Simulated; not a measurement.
**CH₄OSiZn: one molecule under many settings**

Aim: run CH₄OSiZn under a spread of inputs, and see what each costs and gives.

The runs use an electronic-structure code, Gaussian basis; the settings change from run to run.

### Step 1. The relaxed structure

An earlier PBE0-D4 in a triple-zeta def2 set relaxation fixed the geometry.

8 atoms, charge 0, spin multiplicity 1.

Atoms are counted from 1 here; the program's logs count them from 0.

Angles: Si2–C1–Zn4 78.7°, Si2–C1–H5 118.0°, Si2–C1–H6 118.0°, Zn4–C1–H5 114.3°, Zn4–C1–H6 114.3°, H5–C1–H6 110.4°, C1–Si2–O3 101.7°, C1–Si2–Zn4 52.3°, C1–Si2–H7 109.8°, C1–Si2–H8 109.8°, O3–Si2–Zn4 49.4°, O3–Si2–H7 113.0°, O3–Si2–H8 113.0°, Zn4–Si2–H7 125.3°, Zn4–Si2–H8 125.3°, H7–Si2–H8 109.3°, Si2–O3–Zn4 89.2°, C1–Zn4–Si2 49.1° and more.

### Step 2. BLYP/aug-pcseg-2

This run has a point charge of 0.50 e beside it.

in.yaml

```yaml
crystal:
  periodic: [false, false, false]
  atoms:
    - {symbol: C, position_ang: [-0.638041, 0.810506, -0.259044]}
    - {symbol: Si, position_ang: [0.496783, -0.525605, 0.515067]}
    - {symbol: O, position_ang: [0.849502, -1.460883, -0.789552]}
    - {symbol: Zn, position_ang: [-0.214815, -0.323424, -1.859449]}
    - {symbol: H, position_ang: [-0.258977, 1.830239, -0.319869]}
    - {symbol: H, position_ang: [-1.690643, 0.812594, 0.022513]}
    - {symbol: H, position_ang: [1.700632, 0.119545, 1.112552]}
    - {symbol: H, position_ang: [-0.244441, -1.262951, 1.577782]}
basis:
  gaussian: {orbitals: aug-pcseg-2, point_charges: [{charge: 0.50, position_ang: [6.486, 0.245, -0.021]}]}
hamiltonian: {xc: {name: BLYP}}
output: {forces: true}
```

On the command line:

```bash
> dft run in.yaml --threads 4 --pin off --events-out ev --progress --plain --max-ram 10444MiB
```

Standard output:

```text
Functional definition: BLYP
  name "BLYP"
  cite "Becke, Phys. Rev. A 38, 3098 (1988) doi:10.1103/PhysRevA.38.3098"
  cite "Lee, Yang & Parr, Phys. Rev. B 37, 785 (1988) doi:10.1103/PhysRevB.37.785"
  parameter beta = 0.0042
  parameter a = 0.04918
  parameter b = 0.132
  parameter c = 0.2533
  parameter d = 0.349
  exchange = b88_x(beta = beta)
  correlation = lyp_c(a = a, b = b, c = c, d = d)
1480 factors; their error is unknown
mean field evaluation 1: about -59423.9674 eV, gradient 1.2e2 eV
mean field evaluation 2: about -59168.1151 eV, gradient 3.0e2 eV
mean field evaluation 4: about -59443.1499 eV, gradient 6.5e1 eV
mean field evaluation 8: about -59451.5064 eV, gradient 8.8e-1 eV
mean field evaluation 16: about -59451.4777 eV, gradient 1.2e-3 eV
mean field -59451.47765808 eV, -2184.8015062755 hartree, gradient 5.4e-5 eV, S^2 0.000000; 0 other end points of the search recorded, 0 dependent functions left out
the calculation of the forces begins
reference -59451.47806908 eV, -2184.8015213795 hartree; 31, 31 occupied and 284, 284 virtual orbitals, 1480 factors
Total energy: -59451.47806908 eV, -2184.8015213795 hartree
Atom 0 at    -0.638041     0.810506    -0.259044 Å, force    -0.065650     0.249140     0.259095 eV/Å
Atom 1 at     0.496783    -0.525605     0.515067 Å, force    -0.128671     0.085369     0.654928 eV/Å
Atom 2 at     0.849502    -1.460883    -0.789552 Å, force     0.558660    -0.659899    -0.170248 eV/Å
Atom 3 at    -0.214815    -0.323424    -1.859449 Å, force    -0.337028     0.115235    -0.810305 eV/Å
Atom 4 at    -0.258977     1.830239    -0.319869 Å, force    -0.000067     0.152645    -0.026551 eV/Å
Atom 5 at    -1.690643     0.812594     0.022513 Å, force    -0.136860     0.030844     0.004149 eV/Å
Atom 6 at     1.700632     0.119545     1.112552 Å, force     0.125817     0.056176     0.037501 eV/Å
Atom 7 at    -0.244441    -1.262951     1.577782 Å, force     0.010777    -0.011918     0.043963 eV/Å
Dipole moment:    -0.465746     0.337610    -0.489181 e Å
```

It took 2.4 s on 4 threads of AMD EPYC 9R45, shared host; peak memory 0.54 GiB.

Largest force 0.885 eV/Å, dipole 3.63 D.

### Step 3. RPA/def2-TZVPP

This run has charge -1, multiplicity 2.

in.yaml, as its differences from that of step 2:

```diff
@@ -12,4 +12,6 @@
 basis:
-  gaussian: {orbitals: aug-pcseg-2, point_charges: [{charge: 0.50, position_ang: [6.486, 0.245, -0.021]}]}
-hamiltonian: {xc: {name: BLYP}}
-output: {forces: true}
+  gaussian: {orbitals: def2-TZVPP}
+total_charge: -1
+magnetization: {spin_polarized: true, initial_magnetization: 1}
+hamiltonian: {xc: {name: HSE06}}
+correlation: {method: rpa}
```

The command is unchanged.

Standard output:

```text
Functional definition: HSE06
  name "HSE06"
  cite "Heyd, Scuseria & Ernzerhof, J. Chem. Phys. 118, 8207 (2003) doi:10.1063/1.1564060"
  cite "Krukau, Vydrov, Izmaylov & Scuseria, J. Chem. Phys. 125, 224106 (2006) doi:10.1063/1.2404663"
  cite "Heyd & Scuseria, J. Chem. Phys. 120, 7274 (2004) doi:10.1063/1.1668634"
  cite "Ernzerhof & Perdew, J. Chem. Phys. 109, 3313 (1998) doi:10.1063/1.476928"
  cite "Perdew, Burke & Ernzerhof, Phys. Rev. Lett. 77, 3865 (1996) doi:10.1103/PhysRevLett.77.3865"
  parent pbe
  parameter a = 0.25
  parameter omega = 0.11/bohr
  # The whole range is PBE's own exchange, as in plane waves. The composition of these papers is wPBEh.
  exchange = pbe_x - a*pbe_x_sr(omega) + a*exact_x_sr(omega)
  correlation = pbe_c
1384 factors; integrals over basis functions are off by at most 1.4e-3 eV
92 factors; integrals over basis functions are off by at most 2.4e-6 eV
mean field evaluation 1: about -59429.8162 eV, gradient 4.0e1 eV
mean field evaluation 2: about -59429.9531 eV, gradient 4.0e1 eV
mean field evaluation 4: about -59435.4440 eV, gradient 5.6e0 eV
mean field evaluation 8: about -59435.5390 eV, gradient 3.3e-1 eV
mean field evaluation 16: about -59435.5421 eV, gradient 4.3e-4 eV
mean field -59435.54213338 eV, -2184.2158865441 hartree, gradient 3.3e-6 eV, S^2 0.753023; 0 other end points of the search recorded, 0 dependent functions left out
12 core orbitals not correlated, not the lowest: weight in the atoms' cores, before any rotation towards them, 1.000 or more for the frozen orbitals, at most 0.000 for the correlated occupied ones
reference -59370.86152951 eV, -2181.8389181942 hartree; 20, 19 occupied and 192, 193 virtual orbitals, 1384 factors
Total energy: -59420.12884543 eV, -2183.6494586598 hartree
```

It took 4.4 s on 4 threads of AMD EPYC 9R45, shared host; peak memory 0.83 GiB.

⟨S²⟩ 0.753.

### Step 4. r2SCAN50/STO-3G

This run has charge +1, multiplicity 2, coordinates scaled by 0.96, a grid of angular degree 23, D3(BJ) with three-body dispersion, high accuracy.

in.yaml

```yaml
crystal:
  periodic: [false, false, false]
  atoms:
    - {symbol: C, position_ang: [-0.612520, 0.778086, -0.248682]}
    - {symbol: Si, position_ang: [0.476912, -0.504581, 0.494464]}
    - {symbol: O, position_ang: [0.815522, -1.402448, -0.757970]}
    - {symbol: Zn, position_ang: [-0.206222, -0.310487, -1.785071]}
    - {symbol: H, position_ang: [-0.248618, 1.757030, -0.307074]}
    - {symbol: H, position_ang: [-1.623017, 0.780090, 0.021612]}
    - {symbol: H, position_ang: [1.632607, 0.114763, 1.068050]}
    - {symbol: H, position_ang: [-0.234663, -1.212433, 1.514671]}
basis:
  gaussian: {orbitals: STO-3G, final_grid: {core_spheres: 8, valence_spheres: 7, degree: 23}}
total_charge: 1
magnetization: {spin_polarized: true, initial_magnetization: 1}
hamiltonian: {xc: {name: r2SCAN50}, dispersion: d3bjatm}
accuracy: high
output: {forces: true}
```

Launched as before.

Standard output:

```text
Functional definition: r2SCAN50
  name "r2SCAN50"
  cite "Bursch, Neugebauer, Ehlert & Grimme, J. Chem. Phys. 156, 134105 (2022) doi:10.1063/5.0086040"
  cite "Furness, Kaplan, Ning, Perdew & Sun, J. Phys. Chem. Lett. 11, 8208 (2020) doi:10.1021/acs.jpclett.0c02405"
  cite "Furness, Kaplan, Ning, Perdew & Sun, J. Phys. Chem. Lett. 11, 9248 (2020) doi:10.1021/acs.jpclett.0c03077"
  parent r2scan
  parameter a = 0.5
  parameter k0 = 0.174
  parameter k1 = 0.065
  parameter a1 = 4.9479
  exchange = (1 - a)*r2scan_x(k0 = k0, k1 = k1, a1 = a1) + a*exact_x
  correlation = r2scan_c
791 factors; integrals over basis functions are off by at most 3.5e-9 eV
mean field evaluation 1: about -57725.6734 eV, gradient 2.4e2 eV
mean field evaluation 2: about -58384.1219 eV, gradient 8.4e1 eV
mean field evaluation 4: about -57418.8119 eV, gradient 2.0e2 eV
mean field evaluation 8: about -58431.1479 eV, gradient 1.1e2 eV
mean field evaluation 16: about -58746.1333 eV, gradient 3.9e-1 eV
mean field evaluation 32: about -58746.1490 eV, gradient 4.6e-3 eV
mean field -58746.14901624 eV, -2158.8811567767 hartree, gradient 3.7e-8 eV, S^2 1.624463; 6 other end points of the search recorded, 0 dependent functions left out
the calculation of the forces begins
reference -58746.14901693 eV, -2158.8811568023 hartree; 31, 30 occupied and 10, 11 virtual orbitals, 791 factors
Total energy: -58746.21290549 eV, -2158.8835046636 hartree
Atom 0 at    -0.612520     0.778086    -0.248682 Å, force     0.935159    -1.903079    -1.745615 eV/Å
Atom 1 at     0.476912    -0.504581     0.494464 Å, force     0.437163     2.489565     9.225980 eV/Å
Atom 2 at     0.815522    -1.402448    -0.757970 Å, force    -1.307445    -0.510578    -6.984062 eV/Å
Atom 3 at    -0.206222    -0.310487    -1.785071 Å, force     1.101508    -1.738141    -0.559704 eV/Å
Atom 4 at    -0.248618     1.757030    -0.307074 Å, force     0.713777     1.815036    -0.074939 eV/Å
Atom 5 at    -1.623017     0.780090     0.021612 Å, force    -1.874259    -0.024528     0.544035 eV/Å
Atom 6 at     1.632607     0.114763     1.068050 Å, force     0.184735     0.069271    -0.247754 eV/Å
Atom 7 at    -0.234663    -1.212433     1.514671 Å, force    -0.190638    -0.197547    -0.157940 eV/Å
Dipole moment:    -0.234935     0.256199    -0.220939 e Å
```

It took 2.7 s on 4 threads of AMD EPYC 9R45, shared host.

Largest force 9.566 eV/Å, ⟨S²⟩ 1.624. The spin excess of 0.87 shows a contaminated determinant.

### Step 5. PBE/pcseg-2

Set apart from the defaults: D3(BJ) with three-body dispersion.

in.yaml

```yaml
crystal:
  periodic: [false, false, false]
  atoms:
    - {symbol: C, position_ang: [-0.638041, 0.810506, -0.259044]}
    - {symbol: Si, position_ang: [0.496783, -0.525605, 0.515067]}
    - {symbol: O, position_ang: [0.849502, -1.460883, -0.789552]}
    - {symbol: Zn, position_ang: [-0.214815, -0.323424, -1.859449]}
    - {symbol: H, position_ang: [-0.258977, 1.830239, -0.319869]}
    - {symbol: H, position_ang: [-1.690643, 0.812594, 0.022513]}
    - {symbol: H, position_ang: [1.700632, 0.119545, 1.112552]}
    - {symbol: H, position_ang: [-0.244441, -1.262951, 1.577782]}
basis:
  gaussian: {orbitals: pcseg-2}
hamiltonian: {xc: {name: PBE}, dispersion: d3bjatm}
```

Launched as before.

Standard output:

```text
Functional definition: PBE
  name "PBE"
  cite "Perdew, Burke & Ernzerhof, Phys. Rev. Lett. 77, 3865 (1996) doi:10.1103/PhysRevLett.77.3865"
  parent pbe
  parameter kappa = 0.804
  parameter beta = 0.06672455060314922
  exchange = pbe_x(kappa = kappa, mu = beta*pi^2/3)
  correlation = pbe_c(beta = beta)
1233 factors; their error is unknown
mean field evaluation 1: about -59410.3520 eV, gradient 1.2e2 eV
mean field evaluation 2: about -59209.2111 eV, gradient 2.9e2 eV
mean field evaluation 4: about -59428.2712 eV, gradient 5.6e1 eV
mean field evaluation 8: about -59434.7976 eV, gradient 6.2e-1 eV
mean field evaluation 16: about -59434.7537 eV, gradient 4.1e-4 eV
mean field -59434.75365490 eV, -2184.1869104945 hartree, gradient 8.4e-5 eV, S^2 0.000000; 0 other end points of the search recorded, 0 dependent functions left out
reference -59434.75370380 eV, -2184.1869122915 hartree; 31, 31 occupied and 175, 175 virtual orbitals, 1233 factors
Total energy: -59434.93015044 eV, -2184.1933965861 hartree
```

It took 0.75 s on 4 threads of AMD EPYC 9R45, shared host; peak memory 0.26 GiB.

### Step 6. wB97X-V/6-31G

in.yaml, as its differences from that of step 5:

```diff
@@ -12,3 +12,4 @@
 basis:
-  gaussian: {orbitals: pcseg-2}
-hamiltonian: {xc: {name: PBE}, dispersion: d3bjatm}
+  gaussian: {orbitals: 6-31G}
+hamiltonian: {xc: {name: wB97X-V}}
+output: {forces: true}
```

Same command.

Standard output:

```text
Functional definition: wB97X-V
  name "wB97X-V"
  cite "Mardirossian & Head-Gordon, Phys. Chem. Chem. Phys. 16, 9904 (2014) doi:10.1039/C3CP54374A"
  cite "Becke, J. Chem. Phys. 107, 8554 (1997) doi:10.1063/1.475007"
  cite "Vydrov & Van Voorhis, J. Chem. Phys. 133, 244103 (2010) doi:10.1063/1.3521275"
  parameter omega = 0.3/bohr
  parameter cx = 0.167
  parameter cx1 = 0.603
  parameter cx2 = 1.194
  parameter css0 = 0.556
  parameter css1 = -0.257
  parameter cos0 = 1.219
  parameter cos1 = -1.850
  parameter b = 6.0
  parameter c = 0.01
  exchange = spin_sum(e_x_unif_sr(omega)*poly(b97_u_x, 1 - cx, cx1, cx2)) + cx*exact_x_sr(omega) + exact_x_lr(omega)
  correlation = spin_sum(e_c_pw_same_spin*poly(b97_u_same, css0, css1))
      + integral(e_c_pw_opposite_spin*poly(b97_u_opposite, cos0, cos1)) + vv10(b, c)
760 factors; integrals over basis functions are off by at most 2.2e-4 eV
241 factors; integrals over basis functions are off by at most 2.1e-5 eV
mean field evaluation 1: about -59420.2826 eV, gradient 6.1e1 eV
mean field evaluation 2: about -59413.0016 eV, gradient 8.9e1 eV
mean field evaluation 4: about -59427.6506 eV, gradient 4.3e0 eV
mean field evaluation 8: about -59427.8203 eV, gradient 5.4e-1 eV
mean field evaluation 16: about -59427.8211 eV, gradient 1.7e-4 eV
mean field -59427.82111742 eV, -2183.9321444413 hartree, gradient 5.1e-5 eV, S^2 0.000000; 0 other end points of the search recorded, 0 dependent functions left out
the calculation of the forces begins
reference -59427.82111528 eV, -2183.9321443626 hartree; 31, 31 occupied and 37, 37 virtual orbitals, 760 factors
Total energy: -59427.82111528 eV, -2183.9321443626 hartree
Atom 0 at    -0.638041     0.810506    -0.259044 Å, force    -0.215069    -0.025197    -0.973875 eV/Å
Atom 1 at     0.496783    -0.525605     0.515067 Å, force    -0.260012     1.478027     3.305159 eV/Å
Atom 2 at     0.849502    -1.460883    -0.789552 Å, force     0.403862    -1.584534    -3.020323 eV/Å
Atom 3 at    -0.214815    -0.323424    -1.859449 Å, force     0.027712    -0.002057     0.109826 eV/Å
Atom 4 at    -0.258977     1.830239    -0.319869 Å, force     0.068319     0.104187     0.121624 eV/Å
Atom 5 at    -1.690643     0.812594     0.022513 Å, force    -0.076647     0.001144     0.156310 eV/Å
Atom 6 at     1.700632     0.119545     1.112552 Å, force     0.212106     0.146562     0.106099 eV/Å
Atom 7 at    -0.244441    -1.262951     1.577782 Å, force    -0.160272    -0.118131     0.195180 eV/Å
Dipole moment:    -0.453415     0.418788    -0.651307 e Å
```

It took 1.9 s on 4 threads of AMD EPYC 9R45, shared host.

Largest force 3.630 eV/Å, dipole 4.31 D.

[end of part 1 of 2]
